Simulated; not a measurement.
# MgAl2C2: a jump into a vacancy on the C sites, part 4 of 4

The task, for MgAl2C2: find the energy that an atom of C needs to jump into a neighbouring vacancy.

DFT PBE, scalar-relativistic, plane waves, PAW. Earlier steps stand in the parts before.

### 7 The nudged elastic band

The two relaxed ends go in as crystal.atoms and final_atoms; 5 inner images and the ends make 7 in all. The order of the saddle is not checked (order_check: false).

Contents of input.yaml:

```yaml
crystal:
  lattice:
    - [-1.6957551166, 2.9371340191, -5.8247316072]
    - [-1.6957551166, 2.9371340191, 5.8247316072]
    - [6.7830204664, 1.0e-10, 0.0]
  atoms:
    - { symbol: Mg, position: [0.0038785848, 0.0105089697, 0.5143875545] }
    - { symbol: Mg, position: [0.5099856138, 0.4956615783, 0.5056471922] }
    - { symbol: Mg, position: [-0.0040027879, 0.0040178956, -0.0102628997] }
    - { symbol: Mg, position: [0.4857192046, 0.4937398882, -0.0102628997] }
    - { symbol: Al, position: [0.1690380396, 0.5033815099, 0.1724195496] }
    - { symbol: Al, position: [0.6602437507, 0.0079437481, 0.1681874987] }
    - { symbol: Al, position: [0.1552169394, 0.5116277973, 0.6630609406] }
    - { symbol: Al, position: [0.6514331432, 0.0078440012, 0.6630609406] }
    - { symbol: Al, position: [0.8469408244, 0.5005189691, 0.3235667656] }
    - { symbol: Al, position: [0.3230477965, 0.9766259411, 0.3235667656] }
    - { symbol: Al, position: [0.8520050706, 0.4983138306, 0.8503189012] }
    - { symbol: Al, position: [0.3434750993, 0.9925389128, 0.8360140121] }
    - { symbol: C, position: [0.4672772052, 0.1995799431, 0.1668571483] }
    - { symbol: C, position: [0.9690005758, 0.6990052954, 0.6678543258] }
    - { symbol: C, position: [0.4688490304, 0.19885375, 0.6678543258] }
    - { symbol: C, position: [0.0322152888, 0.2977464109, 0.3329416421] }
    - { symbol: C, position: [0.5351952312, 0.8007263533, 0.3329416421] }
    - { symbol: C, position: [0.0317021114, 0.3006295705, 0.8323316819] }
    - { symbol: C, position: [0.5303543081, 0.8024939383, 0.8328482464] }
basis:
  ecutwfc: 420
kpoints:
  mp_grid: { grid: [4, 4, 4] }
hamiltonian:
  xc: pbe
scf:
  occupations: { method: gaussian, width: 0.05 }
output:
  forces: true
neb:
  images: 5
  f_tol: 0.05
  max_iterations: 5
  order_check: false
  final_atoms:
    - { symbol: Mg, position: [0.0040029225, -0.0040178843, 0.5102625877] }
    - { symbol: Mg, position: [0.514280472, 0.5062596652, 0.5102625877] }
    - { symbol: Mg, position: [-0.0038784675, -0.0105085499, -0.0143870174] }
    - { symbol: Mg, position: [0.4900143444, 0.5043384277, -0.005647228] }
    - { symbol: Al, position: [0.1530592563, 0.4994812281, 0.176433166] }
    - { symbol: Al, position: [0.6769519379, 0.0233739096, 0.176433166] }
    - { symbol: Al, position: [0.1479950041, 0.5016863518, 0.6496813559] }
    - { symbol: Al, position: [0.6565250122, 0.0074610258, 0.6639860379] }
    - { symbol: Al, position: [0.8309618695, 0.4966184224, 0.3275802919] }
    - { symbol: Al, position: [0.3397564308, 0.9920561099, 0.3318125407] }
    - { symbol: Al, position: [0.8447830198, 0.4883722999, 0.8369390205] }
    - { symbol: Al, position: [0.3485667205, 0.9921560007, 0.8369390205] }
    - { symbol: C, position: [0.464804703, 0.1992735939, 0.1670584123] }
    - { symbol: C, position: [0.9682978402, 0.6993703398, 0.66766818] }
    - { symbol: C, position: [0.4696456548, 0.1975060443, 0.6671516991] }
    - { symbol: C, position: [-0.0322151816, 0.7022537093, 0.1670584123] }
    - { symbol: C, position: [0.5327230228, 0.8004198796, 0.3331429023] }
    - { symbol: C, position: [0.0309994285, 0.3009947855, 0.8321457657] }
    - { symbol: C, position: [0.5311509801, 0.8011463372, 0.8321457657] }
```

Run with:

```sh
dft run input.yaml --threads 4 --pin off --max-ram 9216MiB --backend cpu --events-out ev --progress --plain --runs-dir out
```

Output:

```text
Warning: neb: disabling space-group detection — the band's intermediate images generally break the endpoint symmetry, so no spatial operation reduces the k-mesh or symmetrises the density, except that a semilocal band can use its path's symmetry ahead of convergence; time reversal is kept, so that k and −k are solved as one point where they differ and the mesh holds both, and exact exchange and, on two spinor components, a DFT+U term hold to it where the run has them: on two components no moment then forms, and a state that bears one, which a typed moment (crystal.atoms[].spin; refused beside efield: under a hybrid functional) reaches, can lie lower, under hf by electronvolts; crystal.symmetry.detect: false (a key that needs symmetry detection or time reversal refuses this as the deck is read) with time_reversal: false beside it drops time reversal too
Warning: RAYON_NUM_THREADS=4 ignored (pool sized by the plan → 4); use --threads N
Engine: dft, aarch64-unknown-linux-gnu
Pseudopotentials: kind: paw
Pseudopotential: Mg, paw, valence charge 10, recommended cutoff 420 eV (normal), Mg.paw
Pseudopotential: Al, paw, valence charge 3, recommended cutoff 420 eV (normal), Al.paw
Pseudopotential: C, paw, valence charge 4, recommended cutoff 420 eV (normal), C.paw
Functional definition: PBE
  parameter kappa = 0.804
  parameter beta = 0.06672455060314922
  exchange = pbe_x(kappa = kappa, mu = beta*pi^2/3)
  correlation = pbe_c(beta = beta)
parallel-image band execution: 4 concurrent image workers
NEB image 0
Crystal: 19 atoms, lattice volume = 232.088 Å³
Basis set: ecut = 420 eV, 4551 PW (Γ), exchange–correlation on 96×96×96 points (8 copies of the dense FFT grid, shifted against one another)
Bands: 65, of which v1, the nominal top of the filled ones, is band 46 counted from 1 (45 counted from 0)
Symmetry: 1 space group operations
k-points: 36 of 64 (time reversal used)
Non-local potential: Mg, projectors of the file, l = 0: 3, l = 1: 2, l = 2: 1
Non-local potential: Al, projectors of the file, l = 0: 2, l = 1: 2, l = 2: 1
Non-local potential: C, projectors of the file, l = 0: 2, l = 1: 2, l = 2: 1
PAW form: soft (Blöchl's): semilocal exchange-correlation on the pseudo side does not see the compensation charge
PAW one-centre angular grid: Mg, 110 points (default); XC on 64 Gauss nodes
PAW one-centre angular grid: Al, 110 points (default); XC on 64 Gauss nodes
PAW one-centre angular grid: C, 110 points (default); XC on 64 Gauss nodes
Initial density: superposition of atomic densities (neutral atoms: chi_scale 0, normalization atom), corrected by the library's trained network
Initial wavefunctions: pseudopotential atomic-orbital guess
Functional: x = pbe(κ = 0.804, μ = 0.2195149727645171), c = pbe(β = 0.06672455060314922)
SCF iter   1: F=—  HF=-13750.512934 eV  |F-HF|=—  |Δ(HF+E_count)|=         —  Δρ=5.67e-3  dr2=1.86e-1  ethr=1.77e-3  ⟨swp⟩=6.0  Hψ=10397  notcnv=0  defer=207
preconditioner: auto → Kerker (q_TF=auto, 2.338 Å⁻¹)  [metal: Δε(μ)=0.051 eV  Ē_g=9.637 eV  σ=0.050 eV  W_gap=0.49  n_scr=46 (ndim 8)  ℏωp=18.9 eV  f_vac=0.000  D(μ)=3.04/eV (n_scr^D=16)]
SCF iter   2: F=—  HF=-13750.481437 eV  |F-HF|=—  |Δ(HF+E_count)|=   3.15e-2  Δρ=3.17e-3  dr2=6.96e-2  ethr=2.02e-4  ⟨swp⟩=1.5  Hψ=2733  notcnv=0  defer=337
SCF iter   3: F=—  HF=-13750.464590 eV  |F-HF|=—  |Δ(HF+E_count)|=   1.68e-2  Δρ=9.96e-4  dr2=9.04e-3  ethr=7.56e-5  ⟨swp⟩=2.1  Hψ=2548  notcnv=0  defer=337
SCF iter   4: F=—  HF=-13750.461942 eV  |F-HF|=—  |Δ(HF+E_count)|=   2.65e-3  Δρ=2.98e-4  dr2=6.56e-4  ethr=9.83e-6  ⟨swp⟩=2.0  Hψ=2681  notcnv=0  defer=337
SCF iter   5: F=—  HF=-13750.461783 eV  |F-HF|=—  |Δ(HF+E_count)|=   1.59e-4  Δρ=1.58e-4  dr2=8.59e-5  ethr=7.13e-7  ⟨swp⟩=2.0  Hψ=2791  notcnv=0  defer=337
SCF iter   6: F=—  HF=-13750.461565 eV  |F-HF|=—  |Δ(HF+E_count)|=   2.18e-4  Δρ=3.62e-5  dr2=6.53e-6  ethr=9.34e-8  ⟨swp⟩=2.0  Hψ=3376  notcnv=0  defer=466
SCF iter   7: F=—  HF=-13750.461564 eV  |F-HF|=—  |Δ(HF+E_count)|=   1.24e-6  Δρ=1.04e-5  dr2=4.47e-7  ethr=7.10e-9  ⟨swp⟩=2.0  Hψ=2587  notcnv=0  defer=466
SCF iter   8: F=-13750.461564 eV  HF=-13750.461564 eV  |F-HF|=4.65e-8  |Δ(HF+E_count)|=   8.67e-8  Δρ=4.40e-6  dr2=6.37e-8  ethr=1.09e-10  ⟨swp⟩=4.0  Hψ=7315  notcnv=0
SCF 1 converged in 8 iterations: F = -13750.461564 eV  dr2 = 6.37e-8
NSCF: frozen V_eff on 36 k-points
NEB image 6
[... 8 lines left out ...]
SCF 2 converged in 8 iterations: F = -13750.461564 eV  dr2 = 6.34e-8
NSCF: frozen V_eff on 36 k-points
NEB end point (image 0): max|allowed force component| = 1.657e-2 eV/Å (the criterion of neb.relax_end_points is 1.000e-2)
NEB end point (image 6): max|allowed force component| = 1.657e-2 eV/Å (the criterion of neb.relax_end_points is 1.000e-2)
NEB image 1
[... 9 lines left out ...]
SCF 3 converged in 8 iterations: F = -13748.322542 eV  dr2 = 3.68e-8
NEB image 2
[... 10 lines left out ...]
SCF 4 converged in 9 iterations: F = -13739.278308 eV  dr2 = 1.18e-8
NEB image 3
[... 8 lines left out ...]
SCF 5 converged in 7 iterations: F = -13731.418565 eV  dr2 = 8.37e-9
NEB image 4
[... 9 lines left out ...]
SCF 6 converged in 9 iterations: F = -13739.278299 eV  dr2 = 1.19e-8
NEB image 5
[... 8 lines left out ...]
SCF 7 converged in 8 iterations: F = -13748.322540 eV  dr2 = 3.61e-8
NEB iter   1: max|band force component| = 2.844e1 eV/Å  barrier→ = 19.0430 eV  barrier← = 19.0430 eV  Δτ_max = 0.1878 Å  (57 SCF iters)
[... from here on, the SCF cycles and remarks between the steps are left out, and one step in 2 is shown ...]
NEB iter   2: max|band force component| = 1.159e1 eV/Å  barrier→ = 8.7508 eV  barrier← = 8.7508 eV  Δτ_max = 0.1356 Å  (39 SCF iters)
NEB iter   4: max|band force component| = 2.044e0 eV/Å  barrier→ = 4.3817 eV  barrier← = 4.3817 eV  Δτ_max = 0.1004 Å  (41 SCF iters)
NEB iter   5: max|band force component| = 5.464e-1 eV/Å  barrier→ = 4.0883 eV  barrier← = 4.0883 eV  Δτ_max = 0.0611 Å  (36 SCF iters)
Step failed. What follows is not a result of the run: it is the report of the last solve that finished, which converged after 7 SCF iterations.
Free energy (F): -13749.782642 eV
Harris-Foulkes:  -13749.782642 eV  (|F-HF|=2.40e-8)
Internal energy: -13749.776622 eV  (E = F + TS)
E sigma→0 (E₀):  -13749.779632 eV
Entropy (-TS):   -0.006021 eV (-0.317 meV/atom)
Fermi energy:    9.495661 eV
--- Per-component energies (eV) ---
  E_band       = -1147.788767
  E_kinetic    = 1125.296345
  E_local      = -7503.681696  (includes V_loc(G=0)·N_el)
  E_nonlocal   = 648.901954
  E_hartree    = 2788.776644
  E_xc         = -780.433882
  E_vxc        = -811.709425  (∫ρ·V_xc dr)
  E_paw        = -5601.299802  (= ΣΔE_a)
  E_vpaw       = -184.149126  (= ΣTr[D̂ρ^β])
  E_aug_tail   = 0.000018  (compensation charges beyond the density's cutoff)
  E_ewald      = -4427.336203
  E_smearing   = -0.006021  (= −TS)
  E_closure    = 0.000000  (closes the sum)
  Σ components = -13749.782642   (vs F -13749.782642, Δ=0.00e0)
--- Forces (eV/Å), atoms counted from 1 ---
  atom   1  Mg     0.13337505    -0.06878285    -0.27011858
  atom   2  Mg    -0.13103102     0.06520194     0.00985646
  atom   3  Mg    -0.06425786     0.04616054    -0.01611100
  atom   4  Mg     0.31285839    -0.14287116    -0.11953112
  atom   5  Al     0.29028208    -0.24969966     0.47108775
  atom   6  Al     0.13375004    -0.06470618    -0.05623519
  atom   7  Al     0.12177555    -0.05872229    -0.15430510
  atom   8  Al     0.13107746     0.01186063    -0.06127917
  atom   9  Al    -0.12319973     0.12175241    -0.59084859
  atom  10  Al    -0.05708423     0.41374182    -0.09019645
  atom  11  Al    -0.32724031    -0.23531550    -0.02313761
  atom  12  Al    -0.08112778     0.03358796    -0.05542825
  atom  13  C     -0.04479525     0.13781200    -0.16009270
  atom  14  C     -0.14947264     0.03944204    -0.13546516
  atom  15  C     -0.06488421    -0.09371998    -0.00168714
  atom  16  C     -0.46483867     0.33124073     1.30291041
  atom  17  C      0.14938443    -0.20461783     0.03790167
  atom  18  C      0.22738336    -0.15052458     0.06020685
  atom  19  C      0.00807229     0.06816387    -0.14753058
  max |Σ_I F_I| component: 2.69e-5 eV/Å
--- Band table (eV; the first three rows and the last of 36) ---
[... 4 lines left out ...]
End of that report.
this run last wrote the band of iteration 5 to <dir>
Error: NEB band did not converge after 5 iterations: max|band force component| = 5.46e-1 eV/Å (threshold 5.0e-2); raise `neb.max_iterations` in a new run, which can start from the last band evaluated (`neb.initial_path`, with `crystal.atoms` and `neb.final_atoms` set to its first and last images), add images, or start from endpoints closer to local minima. Where this run's directory can be resumed (`checkpoint.write`), a resume goes on for up to `neb.max_iterations` more; to start a new run from the last band, take its images' positions from the `neb_iteration` event of iteration 5 (`data.images[].positions_ang`), in the event stream of the run that computed that iteration (not this run's, if it was resumed behind it). With `checkpoint.write`, `steps/00-neb/state/checkpoint.json` in the run directory holds the last saved band, under `neb.evaluated.images[].positions_ang` (a band under a hybrid functional on support functions is neither saved nor resumed: `neb.initial_path` says where its path is): check the last entry of `neb.iterations` there, which is earlier than 5 if that iteration was not saved or its write failed. If the band's step has no `state` directory and holds `state.next`, a write was cut short, and the file is under `state.next` instead (behind a loss of power it can be under `state.prev`)
this run wrote the band of iteration 5 to <dir> as well, whether or not its events were kept: a new run's `neb.initial_path` can list its `images[].positions_ang`
a run's events are kept only if it was started with --events-out <file>, and are in that file
```

It took 7.7 min on 4 threads of Arm Neoverse V1, shared host; peak memory 2.5 GiB.

The run did not reach its result, so its numbers are not used.

### 8 The path

How the band settled:

```csv
iteration,largest band force (eV/Å),highest image (eV)
1,28.438,19.043
2,11.594,8.751
3,5.379,5.597
4,2.044,4.382
5,0.546,4.088
```

The last band, not converged; the path length counts the moves of all atoms, and energies start from image 0:

```
image  path (Å)  energy (eV)  atom 16: x, y, z (Å)
    0     0.000        0.000      1.70, 0.97, 1.55
    1     0.704        0.679      1.52, 1.06, 1.97
    2     1.407        2.534      1.24, 1.22, 2.43
    3     2.111        4.088      0.85, 1.47, 2.91
    4     2.815        2.534      0.45, 1.72, 3.40
    5     3.518        0.679      0.18, 1.88, 3.85
    6     4.222        0.000      0.00, 1.97, 4.28
```

The highest image, positions (Å) and true forces (eV/Å):

```xyz
19
Lattice="-1.696 2.937 -5.825 -1.696 2.937 5.825 6.783 0.000 0.000" Properties=species:S:1:pos:R:3:forces:R:3 pbc="T T T" image=3
Mg    3.444    0.089    0.088    0.099    0.100   -0.015
Mg    2.049    2.899   -0.142   -0.056    0.069   -0.089
Mg   -0.052   -0.089   -0.088   -0.099   -0.100    0.015
Mg   -2.049    2.975    0.142    0.056   -0.069    0.089
Al   -0.103    2.115    1.506   -0.311    0.140   -0.546
Al   -0.073    2.194   -3.740    0.001    0.034    0.133
Al    3.119    1.870    2.241   -0.157    0.011    0.195
Al    3.334    1.965   -3.803    0.057    0.025   -0.061
Al    0.103    3.759   -1.506    0.311   -0.140    0.546
Al    0.073    3.680    3.740   -0.001   -0.034   -0.133
Al    3.664    4.005   -2.241    0.157   -0.011   -0.195
Al    3.449    3.909    3.803   -0.057   -0.025    0.061
C     0.121    1.792   -1.457   -0.027   -0.006   -0.031
C     1.841    4.837   -1.494   -0.053    0.155   -0.001
C     3.446    1.980   -1.647    0.094   -0.148    0.015
C     0.848    1.469    2.912    0.000    0.000    0.000
C    -0.121    4.082    1.457    0.027    0.006    0.031
C     4.942    1.037    1.494    0.053   -0.155    0.001
C     3.337    3.895    1.647   -0.094    0.148   -0.015
```

### 9 Outcome

What follows sums up all 4 parts.

```
                                quantity                             value
half-way point above the relaxed vacancy                           4.00 eV
       straight-line midpoint, unrelaxed                          19.04 eV
                                    band  not converged after 5 iterations
```

The half-way point lies 4.00 eV above the relaxed vacancy, with the atom 0.00 Å off the straight line; that is the barrier if the point is a first-order saddle. The band did not converge, so it gives no barrier. A cell of 19 atoms lets the vacancy feel its images, so the value is not converged with size. Where forces pass 15 eV/Å atoms stand far too close, the PAW spheres overlap strongly and those numbers are rough.
